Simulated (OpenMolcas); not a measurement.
# Re⁶⁺ among point charges: CASSCF and CASPT2 levels and susceptibility

How does a field of 6 point charges split the states of Re⁶⁺, and what χT follows?

Program: OpenMolcas 26.06. Level of theory: state-averaged CASSCF and CASPT2, spin-orbit coupling by RASSI with atomic mean-field integrals. These are calculated values, not measurements, unless marked.

### 1 What is computed

```
Species                           : Re⁶⁺ (rhenium, Z = 75, 69 electrons)
Basis                             : ANO-RCC-VTZP [8s7p5d3f2g1h], 104 functions
Scalar Hamiltonian                : DKH2, point nucleus
Inactive shells                   : 1s 2s 2p 3s 3p 3d 4s 4p 4d 4f 5s 5p
Active space                      : 1 electron in 5 orbitals (5d)
Some configurations of this space : 5d
Orbitals                          : optimised for each spin and parity, averaged over all roots
```

The outer shells:

5d
```
5d [↑ ][  ][  ][  ][  ]
```

The ion sits among 6 point charges of -0.85 e arranged as a trigonal antiprism (D3d), 2 Å from the ion, with a polar angle of 50.9° against the regular 54.74°.

Each step is its own input file, run in one work folder so that later steps find the files of earlier ones. Labels, J, g values, rates, χT and fits are worked out afterwards by a script from the matrices that RASSI stores. The input lists half of the charges; inversion (Group=XYZ) makes the rest.

### 2 One- and two-electron integrals

Input file a.inp:

```
&GATEWAY
Coord
1

Re 0.0 0.0 0.0
Basis=ANO-RCC-VTZP
Group=XYZ
NoMove
AngMom=0.0 0.0 0.0
AMFI
XField
3 Angstrom 0
0.000000 1.552183 1.261240 -0.850000
1.344230 -0.776092 1.261240 -0.850000
1.344230 0.776092 -1.261240 -0.850000
&SEWARD
```

Command:

```console
$ OMP_NUM_THREADS=1 MOLCAS_MEM=1689 MOLCAS_PROJECT=a pymolcas a.inp > a.log
```

Output:

```text
Basis set label: RE.ANO-RCC...8S7P5D3F2G1H.

      Electronic valence basis set:
      ------------------
      Associated Effective Charge  75.000000 au
      Associated Actual Charge     75.000000 au
      Nuclear Model: Point charge

      Shell  nPrim  nBasis  Cartesian Spherical Contaminant
         s      24       8        X
         p      21       7        X
         d      15       5                 X
         f      11       3                 X
         g       4       2                 X
         h       2       1                 X
                  Relativistic Douglas-Kroll-Hess integrals:
                    - DKH order of Hamiltonian: 2
                    - DKH order of Properties : 0
                  Atomic mean-field integrals
```

### 3 Reference wave functions, doublets of even parity, 5 roots

Input file a.inp:

```
&RASSCF
FileOrb=start.orb
Symmetry=1
Spin=2
nActEl=1 0 0
Inactive=15 19
Ras2=5 0
CIRoot=5 5 1
SDav=5
CIMx=300
Iter=120 100
PrWF=0.3
OrbListing=Nothing
MaxOrb=0
>>> COPY $Project.JobIph JOB001
```

start.orb holds the contracted functions of the basis, ordered by shell, or the orbitals of the step before.

Output, cut to the lines that bear on the results:

```text
[...]
      Number of active orbitals                  5
[...]
      Spin quantum number                      0.5
[...]
      Active orbitals                            5   0
[...]
      Number of CSFs                             5
      Number of root(s) required                 5
[...]
      Convergence after  9 iterations
[...]
      Natural orbitals and occupation numbers for root  1
      sym 1:   1.000000  -0.000000  -0.000000  -0.000000  -0.000000
      Natural orbitals and occupation numbers for root  2
      sym 1:   0.000000   0.000000  -0.000000  -0.000000   1.000000
      Natural orbitals and occupation numbers for root  3
      sym 1:   0.000000   0.000000   1.000000  -0.000000   0.000000
::    RASSCF root number  1 Total energy: -16677.08349681
::    RASSCF root number  2 Total energy: -16677.08349681
::    RASSCF root number  3 Total energy: -16677.07436373
::    RASSCF root number  4 Total energy: -16677.06029417
::    RASSCF root number  5 Total energy: -16677.06029414
```

### 4 State interaction with spin-orbit coupling

Input file a.inp:

```
&RASSI
NrOfJobIphs=1 5
1 2 3 4 5
IphNames
JOB001
EJob
SpinOrbit
DIPRint=1.0
SOCoupling=1000.0
Subsets=2
Property=9
'ANGMOM' 1 'ANGMOM' 2 'ANGMOM' 3 'MLTPL  1' 1 'MLTPL  1' 2 'MLTPL  1' 3
'AMFI' 1 'AMFI' 2 'AMFI' 3
SOProperty=3
'ANGMOM' 1 'ANGMOM' 2 'ANGMOM' 3
```

Output, cut to the lines that bear on the results:

```text
SPIN-FREE ENERGIES:
  (Shifted by EMIN (a.u.) =     -16677.0834968099)
 SF State       Relative EMIN(au)   Rel lowest level(eV)    D:o, cm**(-1)      L_eff
     1             0.0000000000        0.0000000000              0.0000         2.0
     2             0.0000000014        0.0000000374              0.0003         2.0
     3             0.0091330770        0.2485236860           2004.4787         2.0
     4             0.0232026414        0.6313760370           5092.3912         2.0
     5             0.0232026660        0.6313767055           5092.3966         2.0
     Dipole printing threshold changed to   1.00000000E+00
Eigenvalues of complex Hamiltonian:
   -----------------------------------
  (Shifted by EMIN (a.u.) =     -16677.0834968099)
 SO State       Relative EMIN(au)   Rel lowest level(eV)    D:o, cm**(-1)     J-value
     1            -0.0253690486        0.0000000000              0.0000         0.9
     2            -0.0253690486        0.0000000000              0.0000         0.9
     3            -0.0164195862        0.2435272802           1964.1800         1.4
     4            -0.0164195862        0.2435272802           1964.1800         1.4
     5             0.0216440113        1.2792905334          10318.1740         1.5
     6             0.0216440113        1.2792905334          10318.1740         1.5
     7             0.0370228174        1.6977691651          13693.4318         2.3
     8             0.0370228174        1.6977691651          13693.4318         2.3
     9             0.0386601918        1.7423243933          14052.7939         2.1
    10             0.0386601918        1.7423243933          14052.7939         2.1
Weights of the five most important spin-orbit-free states for each spin-orbit state.
[...]
```

Time for these steps: 3.1 s (1 thread of Arm Neoverse V1, shared host).

Spin-free states, with their symmetry labels:

| state | degeneracy | E (cm-1) | free-ion L (%) |
| --- | --- | --- | --- |
| 2E | 2 | 0 | D (100) |
| 2A1 | 1 | 2004 | D (100) |
| 2E | 2 | 5092 | D (100) |

With spin-orbit coupling:

```json
{"E (cm-1)": "0.0", "Degeneracy": "2", "Label": "E3/2", "2S+1": "2", "g": "0.00 0.00 2.15"}
{"E (cm-1)": "1964", "Degeneracy": "2", "Label": "E1/2", "2S+1": "2", "g": "0.83 1.44 1.44"}
{"E (cm-1)": "10318", "Degeneracy": "2", "Label": "E1/2", "2S+1": "2", "g": "0.72 0.72 4.48"}
{"E (cm-1)": "13693", "Degeneracy": "2", "Label": "E1/2", "2S+1": "2", "g": "0.35 2.73 2.73"}
{"E (cm-1)": "14053", "Degeneracy": "2", "Label": "E3/2", "2S+1": "2", "g": "0.00 0.00 3.66"}
```

Principal g values are given for doublets only; a zero marks a field direction without first-order Zeeman splitting.

Powder χT (cm³ K/mol): 0.14 at 2 K, 0.15 at 5 K, 0.15 at 10 K, 0.15 at 20 K, 0.15 at 50 K, 0.15 at 100 K, 0.16 at 150 K, 0.16 at 200 K, 0.17 at 250 K, 0.18 at 300 K.

Orbitals of the lowest block (energies include the constant potential of the surroundings):

| shell | space | energy (hartree) | mean occupation | ⟨r²⟩ (bohr²) |
| --- | --- | --- | --- | --- |
| 1s | inactive | -2644.4847 | 2.000 | 0.000416 |
| 2s | inactive | -465.3915 | 2.000 | 0.00679 |
| 2p | inactive | -408.0399 | 6.000 | 0.00563 |
| 3s | inactive | -111.2770 | 2.000 | 0.0443 |
| 3p | inactive | -93.9500 | 6.000 | 0.0450 |
| 3d | inactive | -73.4470 | 10.000 | 0.0377 |
| 4s | inactive | -25.6607 | 2.000 | 0.220 |
| 4p | inactive | -19.8417 | 6.000 | 0.248 |
| 4d | inactive | -12.2275 | 10.000 | 0.290 |
| 4f | inactive | -3.7537 | 14.000 | 0.395 |
| 5s | inactive | -5.1501 | 2.000 | 1.19 |
| 5p | inactive | -3.4845 | 6.000 | 1.52 |
| 5d | RAS2 |  | 1.000 | 2.58 |

### 5 CASPT2: IPEA 0.25, imaginary shift 0.1 (closed shells correlated: 5s 5p)

Input file a.inp:

```
>>> COPY JOB001 $Project.JobIph
&CASPT2
Multistate=5 1 2 3 4 5
NoMult
Frozen=14 16
IPEA=0.25
Imaginary=0.1
MaxIter=60
WThr=0.0 0.3 0.05
PrWF=0.5
NoMix
```

Command:

```console
$ OMP_NUM_THREADS=1 MOLCAS_MEM=1689 MOLCAS_PROJECT=a pymolcas a.inp > a.log
```

Output:

```text
Orbital specifications:
      -----------------------

      Symmetry species                           1   2
                                                ag  au
      Frozen orbitals                           14  16
      Inactive orbitals                          1   3
      Active orbitals                            5   0
      Secondary orbitals                        31  34
      Deleted orbitals                           0   0
      Number of basis functions                 51  53
Type of calculation                        SS-CASPT2
      Fock operator                              state-specific
      IPEA shift                                 0.25
      Real shift                                 0.00
      Imaginary shift                            0.10
      The input orbitals will be transformed to quasi-canonical
Reference energy:      -16677.0834968099
      E2 (Non-variational):      -0.1983411779
      Shift correction:          -0.0000491616
      E2 (Variational):          -0.1983903396
      Total energy:          -16677.2818871494
      Residual norm:              0.0000000771
      Reference weight:           0.97230
      Contributions to the CASPT2 correlation energy
      Active & Virtual Only:          0.0000000000
      One Inactive Excited:          -0.0416006695
      Two Inactive Excited:          -0.1567405084
Reference energy:      -16677.0834968085
      E2 (Non-variational):      -0.1986073311
      Shift correction:          -0.0000495264
      E2 (Variational):          -0.1986568575
      Total energy:          -16677.2821536660
      Residual norm:              0.0000000777
      Reference weight:           0.97220
      Contributions to the CASPT2 correlation energy
      Active & Virtual Only:          0.0000000000
      One Inactive Excited:          -0.0418680749
      Two Inactive Excited:          -0.1567392562
::    CASPT2 Root  1     Total energy: -16677.28188715
::    CASPT2 Root  2     Total energy: -16677.28215367
::    CASPT2 Root  3     Total energy: -16677.27244198
::    CASPT2 Root  4     Total energy: -16677.25881054
::    CASPT2 Root  5     Total energy: -16677.25907905
```

This run: 1.8 s of run time, 1 thread of Arm Neoverse V1, shared host.

SS-CASPT2: lowest energy less the reference's lowest, -0.1985 hartree; reference weights 0.972.

States without spin-orbit coupling:

| state | degeneracy | E (cm-1) | free-ion L (%) |
| --- | --- | --- | --- |
| 2E | 2 | 0 | D (100) |
| 2A1 | 1 | 2102 | D (100) |
| 2E | 2 | 5065 | D (100) |

With spin-orbit coupling:

```json
{"E (cm-1)": "0", "Degeneracy": "2", "Label": "E3/2", "2S+1": "2", "g": "0.00 0.00 2.15"}
{"E (cm-1)": "2000", "Degeneracy": "2", "Label": "E1/2", "2S+1": "2", "g": "0.81 1.45 1.45"}
{"E (cm-1)": "10340", "Degeneracy": "2", "Label": "E1/2", "2S+1": "2", "g": "0.70 0.70 4.51"}
{"E (cm-1)": "13720", "Degeneracy": "2", "Label": "E1/2", "2S+1": "2", "g": "0.30 2.76 2.76"}
{"E (cm-1)": "14030", "Degeneracy": "2", "Label": "E3/2", "2S+1": "2", "g": "0.00 0.00 3.66"}
```

Powder χT (cm³ K/mol): 0.14 at 2 K, 0.15 at 5 K, 0.15 at 10 K, 0.15 at 20 K, 0.15 at 50 K, 0.15 at 100 K, 0.16 at 150 K, 0.16 at 200 K, 0.17 at 250 K, 0.17 at 300 K.

### 6 The methods side by side

A. CASSCF
B. SS-CASPT2, IPEA 0.25, imaginary shift 0.1 (closed shells correlated: 5s 5p)

| method | ground state | first state of that spin (cm-1) | first gap with spin-orbit (cm-1) | χT at 300 K |
| --- | --- | --- | --- | --- |
| A | 2E | 2A1 2004 | 1964.2 | 0.18 |
| B | 2E | 2A1 2102 | 2004.7 | 0.17 |

### 7 Results

```
                                            quantity                                                                        value
                                              method  SS-CASPT2, IPEA 0.25, imaginary shift 0.1 (closed shells correlated: 5s 5p)
                              spin-free ground state                                               2E, 2-fold in its orbital part
first state of the same spin within the active space                                                             2A1 at 2100 cm⁻¹
                                        lowest level                                            2-fold E3/2, g = 0.00, 0.00, 2.15
                                          next level                                                                  2004.7 cm⁻¹
                                         χT at 300 K                                                               0.17 cm³ K/mol
                           effective moment at 300 K                                                                      1.18 μB
```

Cost by method:

| method | time of its own steps | time with the reference |
| --- | --- | --- |
| A. CASSCF | 3.1 s | 3.1 s |
| B. SS-CASPT2, IPEA 0.25, imaginary shift 0.1, +5s 5p | 1.8 s | 4.9 s |

Times are of one thread on a shared host.

**Reading.** The spin-free ground state (2E) comes to 100 % from free-ion D terms and keeps the highest spin of the shell. χT at 300 K is 0.17, against 0.38 cm³ K/mol for the spin alone, so orbital moment lowers it. CASPT2 does not keep the components of a term degenerate, and the means are used. The field of point charges can differ much from that of real complexes. Point charges carry no covalency, so the field is a model and not that of real ligands.
